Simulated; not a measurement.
The system is RuRh.

```
Rh Ru
1.0
     2.70942    0.00000    0.00000
    -1.35471    2.34642    0.00000
     0.00000    0.00000    4.29837
Rh Ru
1 1
Direct
  0.66667 0.33333 0.00000
  0.00000 0.00000 0.50000
```

The cell comes from a database or a generator and needn't be the stable form of this composition.

* Program: an electronic-structure code
* Task: relaxation of cell and atoms
* Functional: PBEsol0
* Potentials or basis: built-in PAW
* Cutoff: 420 eV (not typed: the program's choice for these potentials)
* k mesh: 6 × 6 × 3
* Occupations: fermi-dirac, width 0.05 eV
* Spin: no spin polarisation

At the start: volume 13.66 Å³/atom.

Where does the relaxation end?

It ends after 4 steps and the volume is 13.04 Å³/atom (-4.6 %); space group P-6m2 (No. 187, to 0.05 Å).

Step by step:
| step | energy change (eV) | largest force (eV/Å) | volume (Å³) |
| --- | --- | --- | --- |
| 1 | 0.0000 | 0.0000 | 27.33 |
| 2 | -0.0619 | 0.0000 | 26.20 |
| 3 | -0.0626 | 0.0000 | 26.08 |
| 4 | -0.0620 | 0.0000 | 26.08 |

Final structure:
```
CELL_PARAMETERS angstrom
2.67028 0.00000 0.00000
-1.33514 2.31253 0.00000
0.00000 0.00000 4.22294
ATOMIC_POSITIONS crystal
Rh 0.66667 0.33333 0.00000
Ru 0.00000 0.00000 0.50000
```

Caveat: the k mesh is coarse (spacing up to 0.49 Å⁻¹), so the values aren't converged, least of all with exact exchange; the plane-wave basis is chosen anew once the cell has moved, so the energies of steps on either side of that aren't comparable; the PAW data sets come from PBE, with cores solved anew for the run's functional, which leaves a small shift of forces and pressure.

Time and hardware: the PBEsol0 cell relaxation behind this (2 atoms in its input) took 37 s of wall time on one NVIDIA H100 GPU, with 2 threads of AMD EPYC 7R13 (Zen 3). The host was shared, and the program was a development build.
